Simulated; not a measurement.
# Si₂GeH₇ radical: inputs that go wrong

3 inputs were typed for Si₂GeH₇ radical. Each is run as it stands; the log then has to tell whether the result can be used.

Computed with an electronic-structure code, Gaussian basis. Level: the settings change from run to run.

### 1 The molecule

An earlier PBE0-D4 in a triple-zeta def2 set relaxation fixed the geometry.

SMILES `[SiH2][GeH2][SiH3]`, 10 atoms, charge 0, spin multiplicity 2.

Atoms are counted from 1 here; the program's logs count them from 0.

Bond lengths: Si1–Ge2 2.371 Å, Si1–H4 1.489 Å, Si1–H5 1.489 Å, Ge2–Si3 2.379 Å, Ge2–H6 1.544 Å, Ge2–H7 1.540 Å, Si3–H8 1.487 Å, Si3–H9 1.486 Å, Si3–H10 1.487 Å. Angles: Ge2–Si1–H4 112.8°, Ge2–Si1–H5 114.4°, H4–Si1–H5 109.6°, Si1–Ge2–Si3 109.9°, Si1–Ge2–H6 110.9°, Si1–Ge2–H7 108.7°, Si3–Ge2–H6 109.7°, Si3–Ge2–H7 110.0°, H6–Ge2–H7 107.5°, Ge2–Si3–H8 109.6°, Ge2–Si3–H9 109.7°, Ge2–Si3–H10 110.8°, H8–Si3–H9 108.8°, H8–Si3–H10 108.9°, H9–Si3–H10 109.0°.

### 2 Input 1

The input, in.yaml:

```yaml
crystal:
  periodic: [false, false, false]
  atoms:
    - {symbol: Si, position_ang: [-1.908221, 0.629550, -0.839583]}
    - {symbol: Ge, position_ang: [0.377695, 0.792847, -0.230007]}
    - {symbol: Si, position_ang: [1.004393, -1.091599, 1.079714]}
    - {symbol: H, position_ang: [-2.226231, -0.640326, -1.549408]}
    - {symbol: H, position_ang: [-2.419896, 1.784907, -1.627840]}
    - {symbol: H, position_ang: [1.277414, 0.879585, -1.481889]}
    - {symbol: H, position_ang: [0.581690, 2.087882, 0.577387]}
    - {symbol: H, position_ang: [0.764513, -2.337999, 0.305568]}
    - {symbol: H, position_ang: [0.188437, -1.133464, 2.321453]}
    - {symbol: H, position_ang: [2.443206, -1.022484, 1.447605]}
basis:
  gaussian: {orbitals: "6-31G*", final_grid: {core_spheres: 1, valence_spheres: 1, degree: 1}}
total_charge: 1
hamiltonian: {xc: {name: wB97M-V}}
accuracy: high
scf: {lower_state_search: off}
output: {forces: true}
```

Run with:

```
dft run in.yaml --threads 4 --pin off --events-out ev --progress --plain --max-ram 10444MiB
```

Standard output, shortened:

```text
Functional definition: wB97M-V
  name "wB97M-V"
  cite "Mardirossian & Head-Gordon, J. Chem. Phys. 144, 214110 (2016) doi:10.1063/1.4952647"
  cite "Becke, J. Chem. Phys. 107, 8554 (1997) doi:10.1063/1.475007"
  cite "Vydrov & Van Voorhis, J. Chem. Phys. 133, 244103 (2010) doi:10.1063/1.3521275"
  # Of w^i u^j: cxij and so on, Table III.
[...]
  gx(w, u) = 1 - cx + cx01*u + cx10*w
  gss(w, u) = css00 + css04*u^4 + css10*w + css20*w^2 + css43*w^4*u^3
  gos(w, u) = cos00 + cos10*w + (cos20 + cos21*u)*w^2 + (cos60 + cos61*u)*w^6
[...]
      + integral(e_c_pw_mod_opposite_spin*gos(b97_w_opposite, b97_u_opposite)) + vv10(b, c)
[...]
1840 factors; integrals over basis functions are off by at most 4.9e-9 eV
420 factors; integrals over basis functions are off by at most 2.3e-9 eV
[...]
mean field -72397.42857462 eV, -2660.5564273777 hartree, gradient 8.8e-8 eV, S^2 0.000000; 0 other end points of the search recorded, 0 dependent functions left out
[...]
reference -72397.42860634 eV, -2660.5564285435 hartree; 33, 33 occupied and 54, 54 virtual orbitals, 1840 factors
Total energy: -72397.42860634 eV, -2660.5564285435 hartree
Atom 0 at    -1.908221     0.629550    -0.839583 Å, force    12.211134    10.343237    -6.078045 eV/Å
Atom 1 at     0.377695     0.792847    -0.230007 Å, force   -13.822526   -20.006401     9.859213 eV/Å
Atom 2 at     1.004393    -1.091599     1.079714 Å, force     0.275193     5.471443    -4.342475 eV/Å
Atom 3 at    -2.226231    -0.640326    -1.549408 Å, force    -0.831525    -0.366502     1.578121 eV/Å
Atom 4 at    -2.419896     1.784907    -1.627840 Å, force    -1.176898    -1.379010     1.124191 eV/Å
Atom 5 at     1.277414     0.879585    -1.481889 Å, force    -0.060415     0.053242     0.190032 eV/Å
Atom 6 at     0.581690     2.087882     0.577387 Å, force    -0.010544     0.002122     0.221552 eV/Å
Atom 7 at     0.764513    -2.337999     0.305568 Å, force     1.384696     0.887019    -1.060088 eV/Å
Atom 8 at     0.188437    -1.133464     2.321453 Å, force     1.808813     2.676940    -0.360988 eV/Å
Atom 9 at     2.443206    -1.022484     1.447605 Å, force     0.222070     2.317909    -1.131512 eV/Å
Dipole moment:    -0.288401    -0.460144     0.123685 e Å
Checks for a lower state left out: stability, starts, cluster_reference, orbital_swaps, neighbouring_geometries, increment
```

Wall time 57 s (4 threads of Arm Neoverse V2, shared host); peak memory 0.3 GiB.

Diagnosis: The run converged, but a converged run isn't a right one. The integration grid is far too coarse. It also asks for charge 1 and multiplicity 1, another species or state than the molecule above. Its energy carries the error of the grid. To mend it, drop final_grid and take the default grid, and set charge and spin to those of the species named.

### 3 Input 2

The input, in.yaml:

```yaml
crystal:
  periodic: [false, false, false]
  atoms:
    - {symbol: Si, position_ang: [-1.908221, 0.629550, -0.839583]}
    - {symbol: Ge, position_ang: [0.377695, 0.792847, -0.230007]}
    - {symbol: Si, position_ang: [1.004393, -1.091599, 1.079714]}
    - {symbol: H, position_ang: [-2.226231, -0.640326, -1.549408]}
    - {symbol: H, position_ang: [-2.419896, 1.784907, -1.627840]}
    - {symbol: H, position_ang: [1.277414, 0.879585, -1.481889]}
    - {symbol: H, position_ang: [0.581690, 2.087882, 0.577387]}
    - {symbol: H, position_ang: [0.764513, -2.337999, 0.305568]}
    - {symbol: H, position_ang: [0.188437, -1.133464, 2.321453]}
    - {symbol: H, position_ang: [2.443206, -1.022484, 1.447605]}
basis:
  gaussian: {orbitals: def2-mTZVP}
magnetization: {spin_polarized: true, initial_magnetization: 1}
hamiltonian: {xc: {name: HF}}
correlation: {method: mp2, frozen_orbitals: {Si: 9}}
```

Same command.

Standard output:

```text
Functional definition: HF
  name "HF"
  cite "Fock, Z. Phys. 61, 126 (1930) doi:10.1007/BF01340294"
  parent pbe
  exchange = exact_x
  correlation = 0
Error: "frozen_orbitals" has no count for Ge
```

It took 0.05 s on 4 threads of Arm Neoverse V2, shared host.

Diagnosis: The program refused the input. Frozen orbitals are typed for one element alone, and the program wants a count for each. Fix: leave frozen_orbitals out, or give every element a count that its core really has.

### 4 Input 3

The input, in.yaml:

```yaml
crystal:
  periodic: [false, false, false]
  atoms:
    - {symbol: Si, position_ang: [-1.908221, 0.629550, -0.839583]}
    - {symbol: Ge, position_ang: [0.377695, 0.792847, -0.230007]}
    - {symbol: Si, position_ang: [1.004393, -1.091599, 1.079714]}
    - {symbol: H, position_ang: [-2.226231, -0.640326, -1.549408]}
    - {symbol: H, position_ang: [-2.419896, 1.784907, -1.627840]}
    - {symbol: H, position_ang: [1.277414, 0.879585, -1.481889]}
    - {symbol: H, position_ang: [0.581690, 2.087882, 0.577387]}
    - {symbol: H, position_ang: [0.764513, -2.337999, 0.305568]}
    - {symbol: H, position_ang: [0.188437, -1.133464, 2.321453]}
    - {symbol: H, position_ang: [2.443206, -1.022484, 1.447605]}
basis:
  gaussian: {orbitals: cc-pVTZ-rifit}
total_charge: 1
hamiltonian: {xc: {name: revPBE0}}
```

Same command.

Standard output, shortened:

```text
Functional definition: revPBE0
  name "revPBE0"
  cite "Zhang & Yang, Phys. Rev. Lett. 80, 890 (1998) doi:10.1103/PhysRevLett.80.890"
  cite "Adamo & Barone, J. Chem. Phys. 110, 6158 (1999) doi:10.1063/1.478522"
  cite "Perdew, Burke & Ernzerhof, Phys. Rev. Lett. 77, 3865 (1996) doi:10.1103/PhysRevLett.77.3865"
[...]
2271 factors; their error is unknown
[...]
mean field -60816.29235634 eV, -2234.9575213321 hartree, gradient 1.1e-5 eV, S^2 0.000000; 0 other end points of the search recorded, 0 dependent functions left out
reference -60816.29237893 eV, -2234.9575221622 hartree; 33, 33 occupied and 587, 587 virtual orbitals, 2271 factors
Total energy: -60816.29237893 eV, -2234.9575221622 hartree
```

It took 14 s on 4 threads of Arm Neoverse V2, shared host; peak memory 2.3 GiB.

**Diagnosis.** It ended without an error, which proves nothing about the input. The set cc-pVTZ-rifit is made for fitting, not for orbitals. It also asks for charge 1 and multiplicity 1, another species or state than the molecule above. Its energy is that of an unsuitable basis. To mend it, name an orbital basis such as cc-pVTZ, and keep the fitting set for the fitting key, and set charge and spin to those of the species named.

### 5 How the tries ended

| input | level | ended | cause | time |
| --- | --- | --- | --- | --- |
| 1 | wB97M-V/6-31G* | converged | the integration grid is far too coarse | 57 s |
| 2 | MP2/def2-mTZVP | refused | frozen orbitals are typed for one element alone, and the program wants a count for each | 0.05 s |
| 3 | revPBE0/cc-pVTZ-rifit | converged | the set cc-pVTZ-rifit is made for fitting, not for orbitals | 14 s |

**Reading.** 2 converged, 1 refused. A refusal costs next to no computing time. The dangerous case is the input that converges on a wrong geometry, charge, spin, basis or grid: often only a look at the input shows it.
